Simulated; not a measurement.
# The first electron to leave Mg⁺

Mg⁺ stands in [Ne] 3s1. From which sub-shell is an electron easiest to take? Each removal is a run of its own. The parent's configuration is the lowest that an earlier search found at this level.

Program: a radial shooting solver on a logarithmic mesh, Libxc functionals. Level of theory: scalar-relativistic Kohn-Sham, PBE, spin-polarised, spherical densities, finite nucleus; open shells are filled with parallel spins first. These are calculated values, not measurements, unless marked.

1 further run of the same task is left out (set aside as unsound or not needed).

## 1. Starting point

| Quantity | Value |
| --- | --- |
| element | magnesium (Z = 12) |
| charge | +1 |
| electrons | 11 |
| configuration | [Ne] 3s1 |
| nuclear rms radius | 3.057 fm |

The outer shells:

Mg⁺
```
[Ne] core
3s [↑ ]
```

## 2. The parent, Mg⁺

From an earlier run at this level the parent has E = -199.999589 hartree and these outer levels (eV):

```csv
level,occupation,energy (eV)
1s up,1,-1268.8
1s down,1,-1268.7
2s up,1,-88.907
2s down,1,-88.750
2p up,3,-55.673
2p down,3,-55.503
3s up,1,-11.917
```

## 3. Remove 3s: [Ne]

The run's settings:

```text
Z 12
configuration [Ne]
relativity scalar-relativistic
functional pbe,pbe
spin polarised
nucleus finite rms 3.057 fm
c 137.035999084
```

## 4. Remove 2p: [He] 2s2 2p5 3s1

Input: that of step 3 with these lines changed.

```diff
@@ -1,3 +1,3 @@
 Z 12
-configuration [Ne]
+configuration [He] 2s2 2p5 3s1
 relativity scalar-relativistic
```

## 5. Remove 2s: [He] 2s1 2p6 3s1

The run's settings:

```text
Z 12
configuration [He] 2s1 2p6 3s1
relativity scalar-relativistic
functional pbe,pbe
spin polarised
nucleus finite rms 3.057 fm
c 137.035999084
```

## 6. Remove 1s: 1s1 2s2 2p6 3s1

The run's settings:

```text
Z 12
configuration 1s1 2s2 2p6 3s1
relativity scalar-relativistic
functional pbe,pbe
spin polarised
nucleus finite rms 3.057 fm
c 137.035999084
```

**Question.** What will these runs give? Wanted: for each run, case; final configuration; Δ-SCF; −ε of the level emptied.

The runs gave:

```csv
case,final configuration,Δ-SCF (eV),−ε of the level emptied (eV)
remove 3s,[Ne],15.362,11.917
remove 2p,[He] 2s2 2p5 3s1,68.099,55.503
remove 2s,[He] 2s1 2p6 3s1,100.99,88.750
remove 1s,1s1 2s2 2p6 3s1,1319.8,1268.7
```

What this shows: Removal from 3s costs least (15.362 eV), ahead of 2p (68.099 eV). 3s is also the highest occupied level of the parent. NIST lists 15.035 eV (measured), between the same two configurations. 

**Sources of the measured values.**

From NIST: ionisation energy of Mg⁺ 15.0353 eV.

Timing: 5 timed runs behind this took 0.21 to 1.3 s of wall time each (median 0.28 s), on one thread (processor not recorded).
